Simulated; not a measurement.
**HfB2W3: one candidate of a structure search**

Where does this trial cell of HfB2W3 go when cell and atoms are let free?

Computed with an electronic-structure code (DFT PBE, scalar-relativistic, plane waves, PAW, unless a step's input says otherwise).

### Step 1. The system as given

It takes space group P6/mmm (No. 191, hexagonal). The conventional cell has a = 5.491 Å, b = 5.491 Å, c = 3.223 Å, α = 90.00°, β = 90.00°, γ = 120.00°. Around Hf (site symmetry 6/mmm) lie 6 B at 3.17 Å and 12 W at 3.18 Å and 2 Hf at 3.22 Å. W (site symmetry mmm) has 4 B at 2.26 Å as nearest neighbours.

Coordinates:

```cif
data_structure
_symmetry_space_group_name_H-M 'P 1'
_symmetry_Int_Tables_number 1
_cell_length_a 5.4915
_cell_length_b 5.4915
_cell_length_c 3.2230
_cell_angle_alpha 90.000
_cell_angle_beta 90.000
_cell_angle_gamma 120.000
_cell_volume 84.17
loop_
_atom_site_label
_atom_site_type_symbol
_atom_site_fract_x
_atom_site_fract_y
_atom_site_fract_z
_atom_site_occupancy
Hf1 Hf 0.00000 0.00000 0.50000 1
B1 B 0.66667 0.33333 0.50000 1
B2 B 0.33333 0.66667 0.50000 1
W1 W 0.00000 0.50000 0.00000 1
W2 W 0.50000 0.50000 0.00000 1
W3 W 0.50000 0.00000 0.00000 1
```

The cell is invented: species swapped into a database cell of HoB2Rh3 (P6/mmm, No. 191), with Hf on the Ho sites and W on the Rh sites. The dimensions are guesses.

### Step 2. A first look at the guess

input.yaml

```yaml
crystal:
  lattice:
    - [5.49146319, 0.0, 0.0]
    - [-2.7457316, 4.75574663, 0.0]
    - [0.0, 0.0, 3.22303836]
  atoms:
    - { symbol: Hf, position: [0.0, 0.0, 0.5] }
    - { symbol: B, position: [0.66666667, 0.33333333, 0.5] }
    - { symbol: B, position: [0.33333333, 0.66666667, 0.5] }
    - { symbol: W, position: [0.0, 0.5, 0.0] }
    - { symbol: W, position: [0.5, 0.5, 0.0] }
    - { symbol: W, position: [0.5, 0.0, 0.0] }
basis:
  ecutwfc: 420
kpoints:
  mp_grid: { grid: [6, 6, 6] }
hamiltonian:
  xc: pbe
scf:
  occupations: { method: gaussian, width: 0.1 }
  lower_state_search: "off"
output:
  forces: true
  stress: true
  eigenvalues: true
```

Command:

```bash
> dft run input.yaml --threads 1 --pin off --max-ram 2560MiB --backend cpu --events-out ev --progress --plain --runs-dir out
```

Standard output (excerpt; [...] marks lines left out):

```text
Warning: RAYON_NUM_THREADS=1 ignored (pool sized by the plan → 1); use --threads N
[...]
Pseudopotentials: kind: paw
Pseudopotential: Hf, paw, valence charge 26, recommended cutoff 420 eV (normal), Hf.paw
Pseudopotential: B, paw, valence charge 3, recommended cutoff 420 eV (normal), B.paw
Pseudopotential: W, paw, valence charge 14, recommended cutoff 420 eV (normal), W.paw
Functional definition: PBE
[...]
Crystal: 6 atoms, lattice volume = 84.173 Å³
Basis set: ecut = 420 eV, 1661 PW (Γ), exchange–correlation on 80×80×48 points (8 copies of the dense FFT grid, shifted against one another)
Bands: 45, of which v1, the nominal top of the filled ones, is band 37 counted from 1 (36 counted from 0)
Symmetry: 24 space group operations
Space group: P6/mmm (ITA 191), of the structure as read, at distance tolerance 4.4e-5 Å
k-points: 28 of 216
[...]
SCF iter   1: F=—  HF=-47187.951345 eV  |F-HF|=—  |Δ(HF+E_count)|=         —  Δρ=6.35e-3  dr2=4.23e-2  ethr=1.77e-3  ⟨swp⟩=5.0  Hψ=4833  notcnv=0
[...]
SCF iter   7: F=-47187.941895 eV  HF=-47187.941895 eV  |F-HF|=1.26e-8  |Δ(HF+E_count)|=   9.46e-8  Δρ=4.75e-6  dr2=1.92e-8  ethr=1.35e-10  ⟨swp⟩=9.4  Hψ=5013  notcnv=0
[...]
SCF converged after 7 iterations
Free energy (F): -47187.941895 eV
[...]
E sigma→0 (E₀):  -47187.929939 eV
Entropy (-TS):   -0.023912 eV (-3.985 meV/atom)
Fermi energy:    19.573272 eV
[...]
--- Forces (eV/Å), atoms counted from 1 ---
  atom   1  Hf     0.00000000     0.00000000     0.00000000
  atom   2  B      0.00000000    -0.00000000     0.00000000
  atom   3  B     -0.00000000     0.00000000     0.00000000
  atom   4  W     -0.00000000    -0.00000000     0.00000000
  atom   5  W      0.00000000     0.00000000     0.00000000
  atom   6  W     -0.00000000     0.00000000     0.00000000
[...]
--- Stress (GPa, compression-positive) ---
       -0.145826      -0.000000       0.000000
       -0.000000      -0.145826      -0.000000
        0.000000      -0.000000       8.813660
  P = ⅓ Tr σ = 2.8407 GPa (28.407 kbar)
--- Band table (eV; the first three rows and the last of 28) ---
[...]
```

Run time: 5.5 s. Hardware: 1 thread of Intel Xeon at 2.70GHz, shared host; peak memory 0.43 GiB.

The probe gives pressure 2.8 GPa, largest force 0.00 eV/Å, gap on this mesh none (metal). The relaxation goes to the converged mesh at once.

(Part 1 of 2 ends here.)
